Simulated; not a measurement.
# YbAg: LDA, GGA and meta-GGA on one cell

Aim: hold the geometry of YbAg and change the functional (LDA, PBEsol, r²SCAN), with LAPW and PAW, to see how pressure and electronic structure move. Some runs scale the volume too.

Computed with an electronic-structure code (DFT, scalar-relativistic, functionals as named in each step, unless a step's input says otherwise).

## 1. The starting structure

Symmetry: Pm-3m, No. 221, cubic system. The conventional cell has a = 3.679 Å, b = 3.679 Å, c = 3.679 Å, α = 90.00°, β = 90.00°, γ = 90.00°. Yb (site symmetry m-3m) is surrounded by 8 Ag at 3.19 Å. Around Ag (site symmetry m-3m) lie 8 Yb at 3.19 Å.

Coordinates:

```
Yb Ag
1.0
     3.67870    0.00000    0.00000
     0.00000    3.67870    0.00000
     0.00000    0.00000    3.67870
Yb Ag
1 1
Cartesian
  1.8394 1.8394 1.8394
  0.0000 0.0000 0.0000
```

Atoms are numbered in the order of the input: Yb1, Ag2.

## 2. LDA, LAPW

input.yaml

```yaml
crystal:
  lattice:
    - [3.6787, 0.0, 0.0]
    - [0.0, 3.6787, 0.0]
    - [0.0, 0.0, 3.6787]
  atoms:
    - { symbol: Yb, position: [0.5, 0.5, 0.5] }
    - { symbol: Ag, position: [0.0, 0.0, 0.0] }
kpoints:
  mp_grid: { grid: [11, 11, 11] }
  band_path:
    path:
      - [0.0, 0.0, 0.0]
      - [0.0, 0.5, 0.0]
      - [0.5, 0.5, 0.0]
      - [0.0, 0.0, 0.0]
      - [0.5, 0.5, 0.5]
      - [0.0, 0.5, 0.0]
      - [0.5, 0.5, 0.5]
      - [0.5, 0.5, 0.0]
    npoints: 5
scf:
  occupations: { method: fermi_dirac, width: 0.05 }
hamiltonian:
  xc: lda
  pseudopotentials: { kind: all_electron, lapw: { basis_error: 0.00025 } }
output:
  forces: true
  stress: true
  eigenvalues: true
```

The program printed (excerpt; [...] marks lines left out):

```text
LAPW: plane waves up to 8.261 Å⁻¹, error target 2.5e-4 eV per atom; small_component_spin mean_spin; Ag in spheres of 1.484 Å, 19 of its electrons in bands, Dirac shells []; Yb in spheres of 1.701 Å, 34 of its electrons in bands, Dirac shells []
[...]
Pseudopotentials: kind: all_electron
Pseudopotential: Yb, LAPW, valence charge 34, Koelling and Harmon's equation, gaussian nucleus
Pseudopotential: Ag, LAPW, valence charge 19, Koelling and Harmon's equation, gaussian nucleus
Functional definition: SPW92
[...]
Crystal: 2 atoms, lattice volume = 49.783 Å³
Basis set: ecut = 260.00541960358277 eV, 461 PW (Γ), exchange–correlation at level 2
Bands: 32, of which v1, the nominal top of the filled ones, is band 27 counted from 1 (26 counted from 0)
Symmetry: 48 space group operations
Space group: Pm-3m (ITA 221), of the structure as read, at distance tolerance 3.7e-5 Å
k-points: 56 of 1331
[...]
SCF iter   1: F=—  HF=-526836.436428 eV  |F-HF|=—  |Δ(HF+E_count)|=         —  Δρ=5.82e-2  dr2=3.14e0  ethr=5.92e-3  ⟨swp⟩=2.0  Hψ=11651  notcnv=0
[...]
the basis was enlarged: its passes take 239.0 KiB over the memory plan, 1 of 1 planned eigensolver slots
[...]
SCF iter  17: F=-526833.583534 eV  HF=-526833.583534 eV  |F-HF|=7.63e-8  |Δ(HF+E_count)|=   2.43e-7  Δρ=2.26e-6  dr2=5.01e-9  ethr=6.43e-10  ⟨swp⟩=2.0  Hψ=5402  notcnv=0
[...]
NSCF: frozen V_eff on 36 k-points
SCF converged after 17 iterations
Free energy (F): -526833.583534 eV
[...]
E sigma→0 (E₀):  -526833.569682 eV
Entropy (-TS):   -0.027705 eV (-13.852 meV/atom)
Fermi energy:    14.636524 eV
[...]
--- Forces (eV/Å), atoms counted from 1 ---
  atom   1  Yb     0.00000000    -0.00000000     0.00000000
  atom   2  Ag     0.00000000     0.00000000     0.00000000
[...]
--- Stress (GPa, compression-positive) ---
       -6.359294      -0.000000       0.000000
       -0.000000      -6.359294       0.000000
        0.000000       0.000000      -6.359294
  P = ⅓ Tr σ = -6.3593 GPa (-63.593 kbar)
--- Band table (eV; the first three rows and the last of 56) ---
[...]
```

Run time: 45 s. Hardware: 1 thread, shared host.

This run gives: pressure -6.36 GPa; no gap.

## 3. LDA, PAW

input.yaml: that of step 2 with these lines changed.

```diff
@@ -25,3 +25,3 @@
   xc: lda
-  pseudopotentials: { kind: all_electron, lapw: { basis_error: 0.00025 } }
+  pseudopotentials: { kind: paw }
 output:
@@ -30 +30,2 @@
   eigenvalues: true
+  efg: { contact_densities: true }
```

The program printed (excerpt; [...] marks lines left out):

```text
Ag, Yb: output.efg is read without spin–orbit coupling, which moves field gradients at and beside such atoms by some per cent and up to a factor of two; PAW files take it under magnetization.noncollinear and magnetization.spin_orbit
[...]
Pseudopotentials: kind: paw
Pseudopotential: Yb, paw, valence charge 24, recommended cutoff 420 eV (normal)
Pseudopotential: Ag, paw, valence charge 19, recommended cutoff 420 eV (normal)
[... 1 set-up line as earlier in the session ...]
[...]
Crystal: 2 atoms, lattice volume = 49.783 Å³
Basis set: ecut = 420 eV, 949 PW (Γ)
Bands: 26, of which v1, the nominal top of the filled ones, is band 22 counted from 1 (21 counted from 0)
[... 2 set-up lines as earlier in the session ...]
k-points: 56 of 1331
[...]
Free energy (F): -21019.379643 eV
[...]
E sigma→0 (E₀):  -21019.365710 eV
Entropy (-TS):   -0.027866 eV (-13.933 meV/atom)
Fermi energy:    13.275097 eV
[...]
--- Forces (eV/Å), atoms counted from 1 ---
  atom   1  Yb     0.00000000    -0.00000000    -0.00000000
  atom   2  Ag    -0.00000000    -0.00000000    -0.00000000
[...]
--- Stress (GPa, compression-positive) ---
       -6.359125       0.000000       0.000000
        0.000000      -6.359125       0.000000
        0.000000       0.000000      -6.359125
  P = ⅓ Tr σ = -6.3591 GPa (-63.591 kbar)
--- PAW observables at the nuclei: V_zz in 10²¹ V/m², potentials from the cell's mean, atoms counted from 1 ---
  atom   1  Yb V_zz =    +0.000000   η = 0.0000   by run symmetry: forbidden
            electrostatic potential = -13562.311732 V   contact ρ = 6404768.517213 e/Å³
  atom   2  Ag V_zz =    +0.000000   η = 0.0000   by run symmetry: forbidden
            electrostatic potential = -7478.762322 V   contact ρ = 944601.816616 e/Å³
--- Band table (eV; the first three rows and the last of 56) ---
[... band rows left out ...]
[...]
```

Run time: 9.8 s. Hardware: 1 thread, shared host.

In short: pressure -6.36 GPa; no gap.

## 4. PBEsol, LAPW

input.yaml: that of step 3 with these lines changed.

```diff
@@ -24,4 +24,4 @@
 hamiltonian:
-  xc: lda
-  pseudopotentials: { kind: paw }
+  xc: pbesol
+  pseudopotentials: { kind: all_electron, lapw: { basis_error: 0.00025 } }
 output:
@@ -30,2 +30 @@
   eigenvalues: true
-  efg: { contact_densities: true }
```

The program printed (excerpt; [...] marks lines left out):

```text
LAPW: plane waves up to 8.264 Å⁻¹, error target 2.5e-4 eV per atom; small_component_spin mean_spin; Ag in spheres of 1.484 Å, 19 of its electrons in bands, Dirac shells []; Yb in spheres of 1.702 Å, 34 of its electrons in bands, Dirac shells []
[...]
[... 3 set-up lines as earlier in the session ...]
Functional definition: PBEsol
[...]
Crystal: 2 atoms, lattice volume = 49.783 Å³
Basis set: ecut = 260.2218758367154 eV, 461 PW (Γ), exchange–correlation at level 2
Bands: 32, of which v1, the nominal top of the filled ones, is band 27 counted from 1 (26 counted from 0)
[... 2 set-up lines as earlier in the session ...]
k-points: 56 of 1331
[...]
the basis was enlarged: its passes take 988.6 KiB over the memory plan, 1 of 1 planned eigensolver slots
[...]
SCF iter  17: F=-527013.275101 eV  HF=-527013.275101 eV  |F-HF|=2.33e-9  |Δ(HF+E_count)|=   3.97e-8  Δρ=2.23e-6  dr2=2.52e-9  ethr=2.14e-10  ⟨swp⟩=2.0  Hψ=5399  notcnv=0
[...]
NSCF: frozen V_eff on 36 k-points
SCF converged after 17 iterations
Free energy (F): -527013.275101 eV
[...]
E sigma→0 (E₀):  -527013.260641 eV
Entropy (-TS):   -0.028919 eV (-14.460 meV/atom)
Fermi energy:    14.843033 eV
[...]
--- Forces (eV/Å), atoms counted from 1 ---
  atom   1  Yb    -0.00000000    -0.00000000     0.00000000
  atom   2  Ag    -0.00000000    -0.00000000     0.00000000
[...]
--- Stress (GPa, compression-positive) ---
       -3.739896       0.000000       0.000000
        0.000000      -3.739896       0.000000
        0.000000       0.000000      -3.739896
  P = ⅓ Tr σ = -3.7399 GPa (-37.399 kbar)
--- Band table (eV; the first three rows and the last of 56) ---
[...]
```

Run time: 45 s. Hardware: 1 thread, shared host.

In short: pressure -3.74 GPa; no gap.

## 5. PBEsol, PAW

input.yaml: that of step 4 with these lines changed.

```diff
@@ -25,3 +25,3 @@
   xc: pbesol
-  pseudopotentials: { kind: all_electron, lapw: { basis_error: 0.00025 } }
+  pseudopotentials: { kind: paw }
 output:
@@ -30 +30,2 @@
   eigenvalues: true
+  efg: { contact_densities: true }
```

The program printed (excerpt; [...] marks lines left out):

```text
Ag, Yb: output.efg is read without spin–orbit coupling, which moves field gradients at and beside such atoms by some per cent and up to a factor of two; PAW files take it under magnetization.noncollinear and magnetization.spin_orbit
[...]
[... 4 set-up lines as earlier in the session ...]
[...]
Crystal: 2 atoms, lattice volume = 49.783 Å³
Basis set: ecut = 420 eV, 949 PW (Γ), exchange–correlation on 50×50×50 points (8 copies of the dense FFT grid, shifted against one another)
Bands: 26, of which v1, the nominal top of the filled ones, is band 22 counted from 1 (21 counted from 0)
[... 2 set-up lines as earlier in the session ...]
k-points: 56 of 1331
[...]
Free energy (F): -21199.355744 eV
[...]
E sigma→0 (E₀):  -21199.341198 eV
Entropy (-TS):   -0.029092 eV (-14.546 meV/atom)
Fermi energy:    13.482886 eV
[...]
--- Forces (eV/Å), atoms counted from 1 ---
  atom   1  Yb     0.00000000    -0.00000000     0.00000000
  atom   2  Ag    -0.00000000    -0.00000000     0.00000000
[...]
--- Stress (GPa, compression-positive) ---
       -3.752405       0.000000       0.000000
       -0.000000      -3.752405       0.000000
        0.000000       0.000000      -3.752405
  P = ⅓ Tr σ = -3.7524 GPa (-37.524 kbar)
--- PAW observables at the nuclei: V_zz in 10²¹ V/m², potentials from the cell's mean, atoms counted from 1 ---
  atom   1  Yb V_zz =    +0.000000   η = 0.0000   by run symmetry: forbidden
            electrostatic potential = -13562.032776 V   contact ρ = 6420817.231873 e/Å³
  atom   2  Ag V_zz =    +0.000000   η = 0.0000   by run symmetry: forbidden
            electrostatic potential = -7478.722661 V   contact ρ = 947048.279645 e/Å³
--- Band table (eV; the first three rows and the last of 56) ---
[... band rows left out ...]
[...]
```

Run time: 9.2 s. Hardware: 1 thread, shared host.

In short: pressure -3.75 GPa; no gap.

## 6. PBEsol, LAPW, volume × 0.96

input.yaml

```yaml
crystal:
  lattice:
    - [3.6289817431, 0.0, 0.0]
    - [0.0, 3.6289817431, 0.0]
    - [0.0, 0.0, 3.6289817431]
  atoms:
    - { symbol: Yb, position: [0.5, 0.5, 0.5] }
    - { symbol: Ag, position: [0.0, 0.0, 0.0] }
kpoints:
  mp_grid: { grid: [11, 11, 11] }
scf:
  occupations: { method: fermi_dirac, width: 0.05 }
hamiltonian:
  xc: pbesol
  pseudopotentials: { kind: all_electron, lapw: { basis_error: 0.00025 } }
output:
  forces: true
  stress: true
  eigenvalues: true
```

The program printed (excerpt; [...] marks lines left out):

```text
LAPW: plane waves up to 8.388 Å⁻¹, error target 2.5e-4 eV per atom; small_component_spin mean_spin; Ag in spheres of 1.465 Å, 19 of its electrons in bands, Dirac shells []; Yb in spheres of 1.678 Å, 34 of its electrons in bands, Dirac shells []
[...]
[... 4 set-up lines as earlier in the session ...]
[...]
Crystal: 2 atoms, lattice volume = 47.792 Å³
Basis set: ecut = 268.04102271619485 eV, 461 PW (Γ), exchange–correlation at level 2
Bands: 32, of which v1, the nominal top of the filled ones, is band 27 counted from 1 (26 counted from 0)
[... 1 set-up line as earlier in the session ...]
Space group: Pm-3m (ITA 221), of the structure as read, at distance tolerance 3.6e-5 Å
k-points: 56 of 1331
[...]
SCF iter   1: F=—  HF=-527016.427666 eV  |F-HF|=—  |Δ(HF+E_count)|=         —  Δρ=6.35e-2  dr2=3.29e0  ethr=6.20e-3  ⟨swp⟩=2.0  Hψ=11652  notcnv=0
[...]
the basis was enlarged: its passes take 1.1 MiB over the memory plan, 1 of 1 planned eigensolver slots
[...]
SCF iter  18: F=-527013.311679 eV  HF=-527013.311679 eV  |F-HF|=2.21e-9  |Δ(HF+E_count)|=   9.55e-9  Δρ=1.21e-6  dr2=7.38e-10  ethr=1.23e-11  ⟨swp⟩=2.0  Hψ=5371  notcnv=0
[...]
SCF converged after 18 iterations
Free energy (F): -527013.311679 eV
[...]
E sigma→0 (E₀):  -527013.297547 eV
Entropy (-TS):   -0.028264 eV (-14.132 meV/atom)
Fermi energy:    15.584349 eV
[...]
--- Forces (eV/Å), atoms counted from 1 ---
  atom   1  Yb    -0.00000000    -0.00000000     0.00000000
  atom   2  Ag     0.00000000     0.00000000    -0.00000000
[...]
--- Stress (GPa, compression-positive) ---
       -2.074336      -0.000000       0.000000
       -0.000000      -2.074336       0.000000
        0.000000       0.000000      -2.074336
  P = ⅓ Tr σ = -2.0743 GPa (-20.743 kbar)
--- Band table (eV; the first three rows and the last of 56) ---
[...]
```

Run time: 41 s. Hardware: 1 thread, shared host.

Read from it: pressure -2.07 GPa; no gap.

(Continued in part 2 of 2.)
